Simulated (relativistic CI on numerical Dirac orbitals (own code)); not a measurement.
# Xe III (Xe²⁺): levels and lines, part 2 of 2

What are the lowest levels and the strongest lines of Xe²⁺? One CI run answers it; further runs change one setting each.

Calculated with an in-house relativistic CI code, version 4; Dirac-Coulomb-Breit CI, KLI orbitals optimised for each configuration. Earlier steps stand in the parts before.

### Step 6. Without QED terms

Settings of the run:

```ini
atom Xe  Z=54  charge=2  electrons=52
nucleus A=132  rms_radius_fm=4.7859
hamiltonian dirac-coulomb  breit=on  qed=off  c_scale=1
orbitals kli  potential=per-configuration
slater_scale 0.85
correlation p86
mixing on
configurations
  [Kr] 4d10 5s2 5p4
  [Kr] 4d10 5s 5p5
  [Kr] 4d10 5s2 5p3 5d
  [Kr] 4d10 5p6
  [Kr] 4d10 5s2 5p3 5f
  [Kr] 4d10 5s2 5p3 6s
  [Kr] 4d10 5s 5p4 5d
  [Kr] 4d10 5s2 5p3 6p
  [Kr] 4d10 5s2 5p3 7s
  [Kr] 4d10 5s2 5p3 6d
  [Kr] 4d10 4f 5s2 5p3
  [Kr] 4d10 5s2 5p3 7p
  [Kr] 4d10 5s 5p4 5f
  [Kr] 4d10 5s2 5p2 5d2
  [Kr] 4d10 5s2 5p 5d3
  [Kr] 4d10 5s2 5p 5d2 5f
  [Kr] 4d10 5s2 5p 5d2 6s
  [Kr] 4d10 5s 5p2 5d3
  [Kr] 4d10 5s2 5p 5d2 6p
end
```

From the record:

```text
{
  "status": "converged",
  "levels [i, E_cm, J2, conf, term, w_term, w_jj]": [
    [0, 0, 4, "5s2 5p4", "3P", 0.8606, 0.9043],
    [1, 7905.4032, 0, "5s2 5p4", "3P", 0.7743, 0.7573],
    [2, 9561.3749, 2, "5s2 5p4", "3P", 0.9716, 0.9716],
    [3, 16934.061, 4, "5s2 5p4", "1D", 0.8544, 0.8994],
    [4, 35034.012, 0, "5s2 5p4", "1S", 0.766, 0.7519],
    [5, 104812.65, 4, "5s 5p5", "3P*", 0.676, 0.676],
    [6, 110055.11, 2, "5s 5p5", "3P*", 0.5611, 0.346],
    [7, 114427.07, 0, "5s 5p5", "3P*", 0.4612, 0.4612],
    [8, 117503.63, 6, "5s2 5p3 5d", "5D*", 0.8499, 0.287],
    [9, 117886.3, 4, "5s2 5p3 5d", "5D*", 0.8544, 0.4321],
    [10, 117894.07, 8, "5s2 5p3 5d", "5D*", 0.8891, 0.4988],
    [11, 118494.49, 2, "5s2 5p3 5d", "5D*", 0.8675, 0.4575],
    "... 188 more rows left out ..."
  ],
  "n_levels_all": 1919,
  "total_energy [Ha]": -7443.2363036,
  "configurations [conf, odd, states, E_av_cm, breit_Ha, qed_Ha, corr_Ha]": [
    ["5s2 5p4", 0, 15, 18730.8, 5.769, 3.846, -3.242],
    ["5s 5p5", 1, 12, 137436, 5.769, 3.845, -3.239],
    ["5s2 5p3 5d", 1, 200, 146567, 5.769, 3.846, -3.23],
    ["5p6", 0, 1, 276458, 5.77, 3.843, -3.236],
    ["5s2 5p3 5f", 0, 280, 226170, 5.768, 3.846, -3.22],
    ["5s2 5p3 6s", 1, 40, 150924, 5.769, 3.846, -3.22],
    ["5s 5p4 5d", 0, 300, 259919, 5.769, 3.845, -3.228],
    ["5s2 5p3 6p", 0, 120, 176531, 5.769, 3.846, -3.217],
    ["5s2 5p3 7s", 1, 40, 208942, 5.769, 3.846, -3.211],
    ["5s2 5p3 6d", 1, 200, 209604, 5.769, 3.846, -3.214],
    ["5s2 5p3 4f", 0, 280, 202319, 5.768, 3.846, -3.225],
    ["5s2 5p3 7p", 0, 120, 219708, 5.769, 3.846, -3.209],
    ["5s 5p4 5f", 1, 420, 341727, 5.768, 3.845, -3.216],
    ["5s2 5p2 5d2", 0, 675, 283199, 5.768, 3.846, -3.222],
    "... 5 more rows left out ..."
  ],
  "ionisation_energy [eV]": 31.0167
}
```

It took 2.2 s on 1 thread of Intel Xeon Platinum 8375C at 2.90GHz (Ice Lake), shared host.

Shifts of the excitation energies against the main run, counted from its lowest level (cm⁻¹):

| level | main run | shift |
| --- | --- | --- |
| 5p4 3P0 | 7910.9 | -5.5 |
| 5p4 3P1 | 9578.7 | -17.3 |
| 5p4 1D2 | 16949.5 | -15.5 |
| 5p4 1S0 | 35055 | -20.6 |
| 5s 5p5 3P°2 | 104631 | +182.1 |
| 5s 5p5 3P°1 | 109900 | +154.8 |
| 5s 5p5 3P°0 + 5p3 5d 5D° | 114316 | +110.9 |
| 5p3 5d 5D°3 | 117516 | -12.6 |
| 5p3 5d 5D°2 | 117895 | -9.2 |
| 5p3 5d 5D°4 | 117909 | -14.8 |
| 5p3 5d 5D°1 | 118492 | +2.1 |
| 5p3 5d 5D°0 | 118921 | +41.3 |

### Step 7. Non-relativistic limit (c × 1000)

Settings: those of step 6 with these lines changed.

```diff
@@ -2,3 +2,3 @@
 nucleus A=132  rms_radius_fm=4.7859
-hamiltonian dirac-coulomb  breit=on  qed=off  c_scale=1
+hamiltonian dirac-coulomb  breit=off  qed=off  c_scale=1000
 orbitals kli  potential=per-configuration
```

From the record:

```text
{
  "status": "converged",
  "levels [i, E_cm, J2, conf, term, w_term, w_jj]": [
    [0, 0, 4, "5s2 5p4", "3P", 0.9681, 0.6454],
    [1, 0.0068584063, 2, "5s2 5p4", "3P", 0.9681, 0.9681],
    [2, 0.01028731, 0, "5s2 5p4", "3P", 0.9681, 0.6454],
    [3, 9071.2127, 4, "5s2 5p4", "1D", 0.9619, 0.6413],
    [4, 23225.185, 0, "5s2 5p4", "1S", 0.9544, 0.6363],
    [5, 91223.778, 4, "5s 5p5", "3P*", 0.7552, 0.7552],
    [6, 91223.785, 2, "5s 5p5", "3P*", 0.7552, 0.5034],
    [7, 91223.788, 0, "5s 5p5", "3P*", 0.7552, 0.7552],
    [8, 110760.29, 0, "5s2 5p3 5d", "5D*", 0.9931, 0.5517],
    [9, 110760.29, 2, "5s2 5p3 5d", "5D*", 0.9931, 0.4966],
    [10, 110760.29, 4, "5s2 5p3 5d", "5D*", 0.9931, 0.3862],
    [11, 110760.29, 6, "5s2 5p3 5d", "5D*", 0.9931, 0.331],
    [12, 110760.29, 8, "5s2 5p3 5d", "5D*", 0.9931, 0.5517],
    [13, 111923.3, 2, "5s2 5p3 5d", "1P*", 0.5684, 0.2863],
    [14, 121022.18, 6, "5s2 5p3 5d", "3D*", 0.9929, 0.5506],
    [15, 121022.18, 4, "5s2 5p3 5d", "3D*", 0.9929, 0.3255],
    "... 184 more rows left out ..."
  ],
  "n_levels_all": 1919,
  "total_energy [Ha]": -7234.1064231,
  "configurations [conf, odd, states, E_av_cm, breit_Ha, qed_Ha, corr_Ha]": [
    ["5s2 5p4", 0, 15, 13804, 0, 0, -3.223],
    ["5s 5p5", 1, 12, 117772, 0, 0, -3.22],
    ["5s2 5p3 5d", 1, 200, 137531, 0, 0, -3.212],
    ["5p6", 0, 1, 241437, 0, 0, -3.218],
    ["5s2 5p3 5f", 0, 280, 218112, 0, 0, -3.2],
    ["5s2 5p3 6s", 1, 40, 147952, 0, 0, -3.2],
    ["5s 5p4 5d", 0, 300, 235573, 0, 0, -3.21],
    ["5s2 5p3 6p", 0, 120, 170829, 0, 0, -3.198],
    ["5s2 5p3 7s", 1, 40, 203951, 0, 0, -3.192],
    ["5s2 5p3 6d", 1, 200, 202752, 0, 0, -3.195],
    ["5s2 5p3 4f", 0, 280, 191848, 0, 0, -3.211],
    ["5s2 5p3 7p", 0, 120, 213670, 0, 0, -3.19],
    ["5s 5p4 5f", 1, 420, 318469, 0, 0, -3.195],
    ["5s2 5p2 5d2", 0, 675, 269470, 0, 0, -3.204],
    "... 5 more rows left out ..."
  ]
}
```

It took 1.9 s on 1 thread of Intel Xeon Platinum 8375C at 2.90GHz (Ice Lake), shared host.

Shifts of the excitation energies against the main run, counted from its lowest level (cm⁻¹):

| level | main run | shift |
| --- | --- | --- |
| 5p4 3P0 | 7910.9 | -7910.9 |
| 5p4 3P1 | 9578.7 | -9578.7 |
| 5p4 1D2 | 16949.5 | -7878.3 |
| 5p4 1S0 | 35055 | -11829.4 |
| 5s 5p5 3P°2 | 104631 | -13406.8 |
| 5s 5p5 3P°1 | 109900 | -18676.6 |
| 5s 5p5 3P°0 + 5p3 5d 5D° | 114316 | -23092.3 |
| 5p3 5d 5D°3 | 117516 | -6755.9 |
| 5p3 5d 5D°2 | 117895 | -7135.2 |
| 5p3 5d 5D°4 | 117909 | -7148.6 |
| 5p3 5d 5D°1 | 118492 | -7732.1 |
| 5p3 5d 5D°0 | 118921 | -8161.2 |

### Step 8. What each setting moved

What follows sums up all 2 parts.

| run | time | mean size of shift, levels followed (cm⁻¹) | lowest level | ionisation energy (eV) | mean error to measured (cm⁻¹) |
| --- | --- | --- | --- | --- | --- |
| main run | 2.5 s | 0 | 5p4 3P2 | 31.020 | 6628 |
| no correlation estimate | 2.5 s | 1335 | 5p4 3P2 | 29.815 | - |
| Slater integrals scaled by 0.75 | 2.5 s | 1005 | 5p4 3P2 | 31.144 | - |
| without QED terms | 2.2 s | 48.9 | 5p4 3P2 | 31.017 | 6616 |
| non-relativistic limit (c × 1000) | 1.9 s | 10776 | 5p4 3P2 | - | - |

The semi-empirical ionisation energy (NIST) is 31.05 eV.

### Step 9. Summary of results

```
                                                                         quantity                                   value
                                                                     lowest level                                 5p4 3P2
                                                                 first excitation                    5p4 3P0, 7910.9 cm⁻¹
                                                 lowest level of the other parity                5s 5p5 3P°2, 104631 cm⁻¹
                                                              levels in the model                                    1919
fastest E1 line (by rate) to the lowest level among the lowest 200 of 1919 levels  62.59 nm, from 5p3 5d 3D°2 + 1D° (iii)
                                                                ionisation energy                               31.020 eV
                                         ionisation energy, semi-empirical (NIST)                                31.05 eV
                                                      mean error of paired levels                       6628 cm⁻¹ over 37
```

In words: The lowest level is 5p4 3P2, 86 % pure in LS and 90 % in jj coupling; over the low levels the means are 76 and 59 %, so LS coupling describes them better. The ionisation energy agrees with the semi-empirical value within its uncertainty of 0.04 eV. Of the changes tried, the run «non-relativistic limit (c × 1000)» moves the low levels most, by 10776 cm⁻¹ on average. The scale of 0.85 was itself chosen against such measured levels. Near neutrality, missing correlation can shift configurations against each other by thousands of cm⁻¹. Lifetimes count radiative decay inside the model alone.
